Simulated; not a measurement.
# Migration of Fe in TiAl3, part 3 of 4

How high is the barrier in TiAl3 when Fe trades places with a neighbouring Al vacancy? Supercell of 20 sites; relaxed ends, then a climbing-image band.

DFT PBE, scalar-relativistic, plane waves, PAW.

### Step 8. The log goes on: Fe after trading places with the vacancy, charge +0, atoms relaxed

Output, continued:

```text
relax step   3: F+E_penalty+E_count = -23971.06864453 eV  Δ(F+E_penalty+E_count) = -4.221e-2 eV  max|allowed force component| = 4.807e-2 eV/Å  Δτ_max = 0.0509 Å  (11 SCF iters, dr2 threshold 9.96e-6 eV, accepted)
SCF iter   1: F=—  HF=-23971.070172 eV  |F-HF|=—  |Δ(HF+E_count)|=         —  Δρ=3.29e-4 (↑3.29e-4 ↓3.24e-4)  dr2=1.55e-3  dr2_m=1.44e-4  M=0.881 μB ∫|m|=3.798 μB  β_m=0.65  ethr=2.20e-5  ⟨swp⟩=2.1  Hψ=8791  notcnv=0  defer=576
preconditioner: auto → Kerker (q_TF=auto, 2.044 Å⁻¹)  [metal: Δε(μ)=0.004 eV  Ē_g=4.764 eV  σ=0.100 eV  W_gap=0.02  n_scr=42 (ndim 8)  ℏωp=17.0 eV  f_vac=0.000  D(μ)=13.09/eV (n_scr^D=86)]
spin=Collinear: Kerker preconditioning applied to the charge; magnetization (m = ρ↑ − ρ↓) channel mixes plain (no charge-response kernel on spin).
SCF iter   2: F=—  HF=-23971.070154 eV  |F-HF|=—  |Δ(HF+E_count)|=   1.76e-5  Δρ=3.57e-4 (↑3.35e-4 ↓3.57e-4)  dr2=3.27e-3  dr2_m=2.79e-5  M=0.881 μB ∫|m|=3.802 μB  β_m=0.30  ethr=1.35e-6  ⟨swp⟩=2.6  Hψ=8173  notcnv=0  defer=588
SCF iter   3: F=—  HF=-23971.070019 eV  |F-HF|=—  |Δ(HF+E_count)|=   1.35e-4  Δρ=2.03e-4 (↑1.82e-4 ↓2.03e-4)  dr2=8.62e-4  dr2_m=3.36e-5  M=0.880 μB ∫|m|=3.801 μB  β_m=0.24  ethr=1.35e-6  ⟨swp⟩=2.0  Hψ=5628  notcnv=0  defer=575
SCF iter   4: F=—  HF=-23971.069975 eV  |F-HF|=—  |Δ(HF+E_count)|=   4.39e-5  Δρ=1.02e-4 (↑9.05e-5 ↓1.02e-4)  dr2=1.62e-4  dr2_m=1.27e-5  M=0.881 μB ∫|m|=3.802 μB  β_m=0.27  ethr=7.49e-7  ⟨swp⟩=1.0  Hψ=5056  notcnv=0  defer=572
SCF iter   5: F=—  HF=-23971.069961 eV  |F-HF|=—  |Δ(HF+E_count)|=         —  Δρ=4.40e-5 (↑4.40e-5 ↓4.23e-5)  dr2=8.38e-6  dr2_m=4.21e-6  M=0.880 μB ∫|m|=3.804 μB  β_m=0.27  ethr=1.41e-7  ⟨swp⟩=2.4  Hψ=7117  notcnv=0  defer=572
Mixer restart at iter 5: flushing history
SCF iter   6: F=—  HF=-23971.069961 eV  |F-HF|=—  |Δ(HF+E_count)|=   7.35e-7  Δρ=3.50e-5 (↑3.50e-5 ↓3.20e-5)  dr2=4.82e-6  dr2_m=2.58e-6  M=0.880 μB ∫|m|=3.805 μB  β_m=0.64  ethr=7.29e-9  ⟨swp⟩=1.0  Hψ=5059  notcnv=0  defer=572
SCF iter   7: F=—  HF=-23971.069960 eV  |F-HF|=—  |Δ(HF+E_count)|=   3.96e-7  Δρ=1.01e-5 (↑9.44e-6 ↓1.01e-5)  dr2=3.58e-7  dr2_m=2.12e-7  M=0.880 μB ∫|m|=3.805 μB  β_m=0.78  ethr=4.19e-9  ⟨swp⟩=2.0  Hψ=7524  notcnv=0  defer=571
SCF iter   8: F=—  HF=-23971.069960 eV  |F-HF|=—  |Δ(HF+E_count)|=   2.01e-7  Δρ=9.04e-6 (↑9.04e-6 ↓4.29e-6)  dr2=2.32e-7  dr2_m=8.83e-8  M=0.879 μB ∫|m|=3.806 μB  β_m=0.73  ethr=3.11e-10  ⟨swp⟩=2.0  Hψ=8799  notcnv=0  defer=571
SCF iter   9: F=—  HF=-23971.069960 eV  |F-HF|=—  |Δ(HF+E_count)|=   3.14e-8  Δρ=3.53e-6 (↑3.53e-6 ↓2.07e-6)  dr2=1.12e-7  dr2_m=1.41e-8  M=0.879 μB ∫|m|=3.806 μB  β_m=0.86  ethr=2.02e-10  ⟨swp⟩=2.0  Hψ=8801  notcnv=0  defer=571
SCF iter  10: F=—  HF=-23971.069961 eV  |F-HF|=—  |Δ(HF+E_count)|=   5.56e-9  Δρ=1.79e-6 (↑1.79e-6 ↓1.77e-6)  dr2=2.84e-8  dr2_m=3.46e-9  M=0.879 μB ∫|m|=3.806 μB  β_m=0.84  ethr=9.74e-11  ⟨swp⟩=2.0  Hψ=8456  notcnv=0  defer=571
SCF iter  11: F=—  HF=-23971.069961 eV  |F-HF|=—  |Δ(HF+E_count)|=   1.90e-9  Δρ=6.66e-7 (↑6.66e-7 ↓6.60e-7)  dr2=4.77e-9  dr2_m=6.36e-10  M=0.879 μB ∫|m|=3.806 μB  β_m=0.92  ethr=2.47e-11  ⟨swp⟩=2.0  Hψ=8630  notcnv=0  defer=571
SCF iter  12: F=—  HF=-23971.069961 eV  |F-HF|=—  |Δ(HF+E_count)|=   5.21e-9  Δρ=7.08e-7 (↑4.05e-7 ↓7.08e-7)  dr2=4.87e-9  dr2_m=2.62e-10  M=0.879 μB ∫|m|=3.806 μB  β_m=0.96  ethr=4.15e-12  ⟨swp⟩=2.0  Hψ=8838  notcnv=0  defer=571
SCF iter  13: F=—  HF=-23971.069961 eV  |F-HF|=—  |Δ(HF+E_count)|=   3.45e-9  Δρ=5.26e-7 (↑1.88e-7 ↓5.26e-7)  dr2=1.34e-9  dr2_m=2.77e-10  M=0.879 μB ∫|m|=3.806 μB  β_m=0.98  ethr=4.15e-12  ⟨swp⟩=2.0  Hψ=6655  notcnv=0  defer=571
SCF iter  14: F=-23971.069960 eV  HF=-23971.069961 eV  |F-HF|=6.53e-8  |Δ(HF+E_count)|=   3.98e-9  Δρ=2.94e-6 (↑8.19e-7 ↓2.94e-6)  dr2=6.86e-8  dr2_m=3.66e-9  M=0.879 μB ∫|m|=3.806 μB  ethr=1.16e-12  ⟨swp⟩=10.7  Hψ=29685  notcnv=0
SCF 4 converged in 14 iterations: F = -23971.069960 eV  dr2 = 6.86e-8
relax step   4: F+E_penalty+E_count = -23971.06996045 eV  Δ(F+E_penalty+E_count) = -1.316e-3 eV  max|allowed force component| = 1.741e-2 eV/Å  Δτ_max = 0.0076 Å  (14 SCF iters, accepted)
SCF converged after 14 iterations
Magnetization: 0.8792 μB (57.9396 up, 57.0604 down)
Absolute magnetization: 3.8134 μB (∫|ρ↑−ρ↓|, with the PAW one-centre terms)
Spin contamination: 1.2457 ħ² per cell (⟨S²⟩ above its minimum at these occupations)
Per-site moments (μB) at R_I (Å): [(-0.04053595608250398, 1.1153217001751246), (-0.15284597811071424, 1.1110035401098575), (-0.2815757384404848, 1.0983499690468348), (-0.09490447380321633, 1.1134504820717583), (-0.29340570239226715, 1.1013218942299476), (2.0836084910647377, 1.0953588511581234), (0.0010837814256402754, 1.1289218808809725), (0.0012662178185585287, 1.1110035401098575), (0.0008550422612913544, 1.1134504820717583), (0.0022992120151067953, 1.0983499690468348), (-0.008378661958515074, 1.1027299949727758), (-0.0106250313492199, 1.0978759924328636), (-0.00936637155222212, 1.0964067469324166), (-0.01189531590244349, 1.0953588511581234), (0.00044917236374245045, 1.1063032944250923), (0.011946951323868303, 1.1063032944250923), (0.012775248587872729, 1.1081941184687552), (0.010625990561602199, 1.1105543729292178), (0.010012931500579391, 1.1104860769753997)]
Free energy (F): -23971.069960 eV
Harris-Foulkes:  -23971.069961 eV  (|F-HF|=6.53e-8)
Internal energy: -23971.004527 eV  (E = F + TS)
E sigma→0 (E₀):  -23971.037244 eV
Entropy (-TS):   -0.065433 eV (-3.444 meV/atom)
Fermi energy:    9.141706 eV
--- Per-component energies (eV) ---
  E_band       = -1199.840590
  E_kinetic    = 2005.335274
  E_local      = -9968.967113  (includes V_loc(G=0)·N_el)
  E_nonlocal   = 399.025919
  E_hartree    = 4353.180725
  E_xc         = -1120.459843
  E_vxc        = -1136.079501  (∫ρ·V_xc dr)
  E_paw        = -12683.561710  (= ΣΔE_a)
  E_vpaw       = -1205.531888  (= ΣTr[D̂ρ^β])
  E_aug_tail   = 0.001445  (compensation charges beyond the density's cutoff)
  E_ewald      = -6955.559225
  E_smearing   = -0.065433  (= −TS)
  E_closure    = -0.000000  (closes the sum)
  Σ components = -23971.069960   (vs F -23971.069960, Δ=0.00e0)
--- Forces (eV/Å), atoms counted from 1 ---
  atom   1  Ti    -0.00200623     0.00053152     0.00388561
  atom   2  Ti    -0.00201795    -0.00943836     0.00590932
  atom   3  Ti     0.00639603     0.00457431     0.00620513
  atom   4  Ti     0.00661078     0.00296735     0.00184525
  atom   5  Ti    -0.00176647    -0.00178909     0.00687350
  atom   6  Fe     0.00151578    -0.00029931    -0.01741256
  atom   7  Al     0.00001730     0.00023291     0.00177327
  atom   8  Al    -0.00336894     0.00364058    -0.01195181
  atom   9  Al     0.00171261     0.00009232    -0.00936567
  atom  10  Al    -0.00080517    -0.00410216     0.01466340
  atom  11  Al    -0.00108687     0.00274716    -0.00181937
  atom  12  Al     0.00026286     0.00435432     0.00160872
  atom  13  Al    -0.00918825    -0.00556269    -0.00213969
  atom  14  Al     0.00327123    -0.00371508    -0.00152081
  atom  15  Al    -0.00016142    -0.00217773    -0.00474437
  atom  16  Al     0.00113416     0.00196430     0.00182630
  atom  17  Al     0.00197420     0.00300239    -0.00024714
  atom  18  Al    -0.00062757    -0.00015658     0.00250839
  atom  19  Al    -0.00185795     0.00311505     0.00211181
  max |Σ_I F_I| component: 1.88e-5 eV/Å
--- Band table (eV; the first three rows and the last of 64) ---
  k-point 0 ↑: bands = ["-78.8025", "-47.4537", "-47.4230", "-47.4160", "-47.4100", "-47.3957", "-44.8772", "-44.8621", "-44.8058", "-23.8127", "-23.7992", "-23.7829", "-23.7617", "-23.7569", "-23.7536", "-23.7064", "-23.6953", "-23.6819", "-23.6740", "-23.6514", "-23.6415", "-23.6241", "-23.6117", "-23.5830", "-0.1141", "1.5714", "1.7399", "2.1032", "3.1613", "3.3631", "3.5596", "3.8868", "4.1429", "4.5492", "5.1775", "5.4557", "5.7137", "5.8497", "6.1237", "6.4223", "6.5689", "6.8369", "6.9753", "7.0974", "7.1757", "7.3047", "7.5206", "7.7237", "8.0147", "8.1577", "8.2726", "8.3215", "8.4107", "8.5546", "8.6517", "8.7041", "8.9553", "9.1019", "9.3195", "9.3839", "9.4654", "9.7356", "9.8734", "10.0288", "10.5921", "10.6985", "10.7611", "10.8300", "10.8840", "10.9574", "11.1202", "11.2528", "11.3852", "11.5187", "11.8470", "11.9651", "12.0809", "12.1748", "12.2838"]
[... 3 lines left out ...]
--- Relaxed structure (4 steps of the walk, 4 accepted, 0 SCFs on fresh bases) ---
  F+E_penalty+E_count = -23971.06996045 eV   max|allowed force component| = 1.741e-2 eV/Å
  atoms:
    - { symbol: Ti, position: [0.3985470910242985, 0.6006043660918525, 0.7984093951638405] }
    - { symbol: Ti, position: [0.00012796332321705385, 0.011164032826443475, 0.0036195725999696375] }
    - { symbol: Ti, position: [0.18676321329098508, 0.781027635382992, 0.3870772032811308] }
    - { symbol: Ti, position: [0.8045958475727997, 0.2068755811847419, 0.6125245749849508] }
    - { symbol: Ti, position: [0.608364649538364, 0.39744349220040354, 0.19303896419563477] }
    - { symbol: Fe, position: [0.9002548744654374, 0.3518474346489325, 0.0509956048654267] }
    - { symbol: Al, position: [0.39786573737179753, 0.09621855338366633, 0.29907646119896136] }
    - { symbol: Al, position: [0.6008600060712525, 0.9079338342471026, 0.7085102090049911] }
    - { symbol: Al, position: [0.2047461928166478, 0.31035579564345506, 0.9083003712962933] }
    - { symbol: Al, position: [0.9966989827381888, 0.4886253527215696, 0.48921776239939857] }
    - { symbol: Al, position: [0.7037355528307095, 0.05440345651845535, 0.14685613139651843] }
    - { symbol: Al, position: [0.2911503659330583, 0.44762059361817663, 0.34379923209675656] }
    - { symbol: Al, position: [0.5097382666398959, 0.25400300909723017, 0.7566674548988594] }
    - { symbol: Al, position: [0.0945138630410362, 0.6440206981581282, 0.9520062637918361] }
    - { symbol: Al, position: [0.9002453078860533, 0.8498531847446786, 0.5500829721765712] }
    - { symbol: Al, position: [0.5086244681879684, 0.753605132980177, 0.250852854156803] }
    - { symbol: Al, position: [0.10205912031555572, 0.14591407856032834, 0.45306741420158825] }
    - { symbol: Al, position: [0.29360294197003195, 0.9447401755856752, 0.8483023293711752] }
    - { symbol: Al, position: [0.6975055549827041, 0.5537435924059926, 0.647595228919297] }
--- Löwdin populations: 19 sites ---
  site symbol       q [e]    m [muB]
     0     Ti     11.4235    -0.0577
     1     Ti     11.4229    -0.2162
     2     Ti     11.4242    -0.4045
     3     Ti     11.4872    -0.1357
     4     Ti     11.4257    -0.4188
     5     Fe     15.4569     2.1424
     6     Al      3.1281    -0.0007
     7     Al      3.1976     0.0049
     8     Al      3.2060     0.0050
     9     Al      3.2070     0.0079
    10     Al      3.2337    -0.0174
    11     Al      3.1944    -0.0249
    12     Al      3.2507    -0.0218
    13     Al      3.2440    -0.0297
    14     Al      3.1858     0.0034
    15     Al      3.1670     0.0270
    16     Al      3.1727     0.0266
    17     Al      3.1313     0.0223
    18     Al      3.1810     0.0226
  spilling = 0.007480 (of n_electrons = 115.000000)
```

It took 3.6 min on 4 threads of Oxide Virtual Turin-like (Zen 5), shared host; peak memory 1.7 GiB.

Relaxation path:

```
step  energy from step 1 (eV/cell)  largest force component (eV/Å)
   1                        0.0000                          0.5353
   2                       -0.1611                          0.3992
   3                       -0.2033                          0.0481
   4                       -0.2047                          0.0174
```

Step 1 is the start.

The atom that moved most is Ti3, by 0.12 Å.

The cell's moment is 0.88 μB; within the atoms' spheres the largest parts sit on Fe6 (2.08).

The maps below use the cell's axes, with the origin moved to put the defect at the centre.

Density in a lattice plane of the grid's cell (edges 7.45 and 7.45 Å, at 0.506 of the third edge), which holds Fe and Al.

Values in e/Å³, 12 rows by 12 columns:
```
 0.12  0.21  0.19  0.18  0.18  0.20  0.23  0.16  0.19  0.21  0.21  0.18
 0.16  0.15  0.16  0.20  0.20  0.20  0.22  0.19  0.24  0.19  0.17  0.17
 0.08  0.10  0.17  0.22  0.20  0.18  0.21  0.24  0.21  0.14  0.10  0.08
 0.05  0.09  0.17  0.22  0.19  0.18  0.23  0.27  0.19  0.11  0.06  0.04
 0.05  0.10  0.18  0.20  0.20  0.32  2.98  2.40  0.26  0.10  0.05  0.04
 0.07  0.26  0.57  0.25  0.24  2.34 32.74  6.10  0.22  0.09  0.06  0.05
 0.19  2.11  2.25  0.29  0.25  1.47  4.72  0.49  0.16  0.11  0.10  0.09
 0.28  1.26  0.54  0.18  0.18  0.26  0.29  0.21  0.18  0.18  0.17  0.16
 0.20  0.22  0.16  0.15  0.17  0.24  0.24  0.19  0.21  0.22  0.21  0.19
 0.21  0.21  0.18  0.16  0.33  1.79  0.64  0.20  0.20  0.19  0.18  0.19
 0.16  0.17  0.21  0.20  1.21  3.17  0.50  0.20  0.19  0.16  0.16  0.21
 0.06  0.12  0.22  0.19  0.35  0.37  0.23  0.23  0.21  0.17  0.19  0.16
```
Columns run along the first of these edges and rows up along the second, over one cell in 12 and 12 even steps from the bottom left corner. Atoms in the plane (fractional): Fe at (0.51, 0.50), Al at (0.01, 1.00).

ELF in the same plane.

Ten even steps from '0' (0.02) to '9' (0.88):
```
004776421224665446667620
256766555567741147777753
666556676666632367777776
544456776656666777666665
333467876545677776544433
123578875444455555532211
124678765542211235431111
124556665421232124431101
111122345314775213321111
001221134237995212322111
014553133236862123333321
036662133113321344445431
136531243212334566666641
112101354434455667787752
221123443211124677887764
555555421123113577766666
776665311566313566555567
434665214665314665434566
000565214553136765434541
210575311111367765555520
```
Columns run along the first of these edges and rows up along the second, over one cell in 24 and 20 even steps from the bottom left corner. Atoms in the plane (fractional): Fe at (0.51, 0.50), Al at (0.01, 1.00).

Both are smooth fields of the valence electrons: close to the nuclei they are not physical.

Spin density (up less down) in a lattice plane of the grid's cell (edges 7.45 and 7.45 Å, at 0.506 of the third edge), which holds Fe and Al.

Ten even steps from '0' (-0.04 e/Å³) to '9' (4.85 e/Å³):
```
000000000000000000000000
000000000000000000000000
000000000000000000000000
000000000000000000000000
000000000000000000000000
000000000000000000000000
000000000000000000000000
000000000000000000000000
000000000001331000000000
000000000004961000000000
000000000003420000000000
000000000000000000000000
000000000000000000000000
000000000000000000000000
000000000000000000000000
000000000000000000000000
000000000000000000000000
000000000000000000000000
000000000000000000000000
000000000000000000000000
```
Columns run along the first of these edges and rows up along the second, over one cell in 24 and 20 even steps from the bottom left corner. Atoms in the plane (fractional): Fe at (0.51, 0.50), Al at (0.01, 1.00).

Maxima of ELF outside the ion cores: 0.77 on the Al–Al line, 1.3 Å from Al; 0.71 on the Al–Ti line, 1.1 Å from Al.

### Step 9. The band, a jump of 2.93 Å

The two ends are the relaxed cells above.

Contents of input.yaml:

```yaml
crystal:
  lattice:
    - [-5.7680202884, -1.9226734295, 4.311404796]
    - [-1.9226734295, 5.7680202884, -4.311404796]
    - [1.9226734295, -5.7680202884, -4.311404796]
  atoms:
    - { symbol: Ti, position: [0.3957301863, 0.5992279529, 0.7967844284] }
    - { symbol: Ti, position: [0.0036107939, -0.0018349009, -0.0002481012] }
    - { symbol: Ti, position: [0.2035568005, 0.8034265765, 0.4031617329] }
    - { symbol: Ti, position: [0.7993295462, 0.1990655033, 0.5962297553], spin: 0.27 }
    - { symbol: Ti, position: [0.5978065709, 0.3985567301, 0.1995826242] }
    - { symbol: Fe, position: [0.7971031525, 0.7052793232, 0.1040316891], spin: 2.81 }
    - { symbol: Al, position: [0.4015124394, 0.099826553, 0.3010972092] }
    - { symbol: Al, position: [0.6048420477, 0.9055079056, 0.7041341766] }
    - { symbol: Al, position: [0.1971408258, 0.3003170645, 0.8993327156] }
    - { symbol: Al, position: [0.9976994128, 0.4960331615, 0.4945294525] }
    - { symbol: Al, position: [0.7078784775, 0.0519347924, 0.1430869484] }
    - { symbol: Al, position: [0.2907996383, 0.4495097182, 0.3428869205] }
    - { symbol: Al, position: [0.5180948743, 0.2637016296, 0.768759773] }
    - { symbol: Al, position: [0.0853681915, 0.6383652449, 0.9579317797] }
    - { symbol: Al, position: [0.8982881358, 0.8441805367, 0.5411672129] }
    - { symbol: Al, position: [0.4999107802, 0.7493404274, 0.2436010324] }
    - { symbol: Al, position: [0.1030428056, 0.1458077224, 0.4464824707] }
    - { symbol: Al, position: [0.3005345557, 0.9491671527, 0.8526872444] }
    - { symbol: Al, position: [0.697750765, 0.5525869062, 0.6547609352] }
basis:
  ecutwfc: 420
  xc_grid: 2
kpoints:
  mp_grid: { grid: [4, 4, 4], shift: [0.5, 0.5, 0.5] }
hamiltonian:
  xc: pbe
scf:
  occupations: { method: gaussian, width: 0.1 }
output:
  forces: true
magnetization:
  spin_polarized: true
neb:
  images: 5
  f_tol: 0.05
  max_iterations: 70
  order_check: false
  final_atoms:
    - { symbol: Ti, position: [0.398547091, 0.6006043661, 0.7984093952] }
    - { symbol: Ti, position: [0.0001279633, 0.0111640328, 0.0036195726] }
    - { symbol: Ti, position: [0.1867632133, 0.7810276354, 0.3870772033] }
    - { symbol: Ti, position: [0.8045958476, 0.2068755812, 0.612524575] }
    - { symbol: Ti, position: [0.6083646495, 0.3974434922, 0.1930389642] }
    - { symbol: Fe, position: [0.9002548745, 0.3518474346, 0.0509956049] }
    - { symbol: Al, position: [0.3978657374, 0.0962185534, 0.2990764612] }
    - { symbol: Al, position: [0.6008600061, 0.9079338342, 0.708510209] }
    - { symbol: Al, position: [0.2047461928, 0.3103557956, 0.9083003713] }
    - { symbol: Al, position: [0.9966989827, 0.4886253527, 0.4892177624] }
    - { symbol: Al, position: [0.7037355528, 0.0544034565, 0.1468561314] }
    - { symbol: Al, position: [0.2911503659, 0.4476205936, 0.3437992321] }
    - { symbol: Al, position: [0.5097382666, 0.2540030091, 0.7566674549] }
    - { symbol: Al, position: [0.094513863, 0.6440206982, 0.9520062638] }
    - { symbol: Al, position: [0.9002453079, 0.8498531847, 0.5500829722] }
    - { symbol: Al, position: [0.5086244682, 0.753605133, 0.2508528542] }
    - { symbol: Al, position: [0.1020591203, 0.1459140786, 0.4530674142] }
    - { symbol: Al, position: [0.293602942, 0.9447401756, 0.8483023294] }
    - { symbol: Al, position: [0.697505555, 0.5537435924, 0.6475952289] }
```

The run is started by

```bash
$ dft run input.yaml --threads 4 --pin off --max-ram 10240MiB --backend cpu --events-out ev --progress --plain --runs-dir out
```

The program printed, cut to the lines that bear on the results:

```text
Warning: neb: disabling space-group detection — the band's intermediate images generally break the endpoint symmetry, so no spatial operation reduces the k-mesh or symmetrises the density, except that a semilocal band can use its path's symmetry ahead of convergence; time reversal is [...]
Warning: RAYON_NUM_THREADS=4 ignored (pool sized by the plan → 4); use --threads N
[...]
Pseudopotentials: kind: paw
Pseudopotential: Ti, paw, valence charge 12, recommended cutoff 420 eV (normal), Ti.paw
Pseudopotential: Fe, paw, valence charge 16, recommended cutoff 420 eV (normal), Fe.paw
[...]
spin=Collinear: Kerker preconditioning applied to the charge; magnetization (m = ρ↑ − ρ↓) channel mixes plain (no charge-response kernel on spin).
[...]
spin-set hold released at iteration 6 (site moments contracting): the magnetisation degrees of freedom join the quasi-Newton model from the next iteration; the mixer history was flushed
[...]
SCF iter  16: F=—  HF=-23970.709657 eV  |F-HF|=—  |Δ(HF+E_count)|=   3.19e-5  Δρ=9.26e-5 (↑6.72e-5 ↓9.26e-5)  dr2=1.16e-4  dr2_m=3.68e-6  M=2.780 μB ∫|m|=3.914 μB  β_m=0.78  ethr=6.22e-8  ⟨swp⟩=2.0  Hψ=5350  notcnv=0  defer=827
```

### Step 10. The output, continued: climbing-image band for the jump of Fe by 2.93 Å

The log, continued, cut to the lines that bear on the results:

```text
SCF iter  17: F=—  HF=-23970.709656 eV  |F-HF|=—  |Δ(HF+E_count)|=   2.53e-7  Δρ=6.01e-5 (↑6.01e-5 ↓4.36e-5)  dr2=7.66e-5  dr2_m=6.64e-7  M=2.779 μB ∫|m|=3.918 μB  β_m=0.55  ethr=6.22e-8  ⟨swp⟩=2.0  Hψ=5365  notcnv=0  defer=827
[...]
    - { symbol: Al, position: [0.8984656884282443, 0.8453350923164034, 0.5413765766546882] }
    - { symbol: Al, position: [0.5120381944666068, 0.755956455421431, 0.25206154067416053] }
    - { symbol: Al, position: [0.09689546204396235, 0.15004788916918643, 0.4473543045428455] }
    - { symbol: Al, position: [0.29407841083624625, 0.943124369281171, 0.8487057612099105] }
    - { symbol: Al, position: [0.7032470797406648, 0.5509380587173247, 0.6631840626253607] }
```

Wall time 22 min (4 threads of Oxide Virtual Turin-like (Zen 5), shared host); peak memory 6.4 GiB.

(Continued in part 4 of 4.)
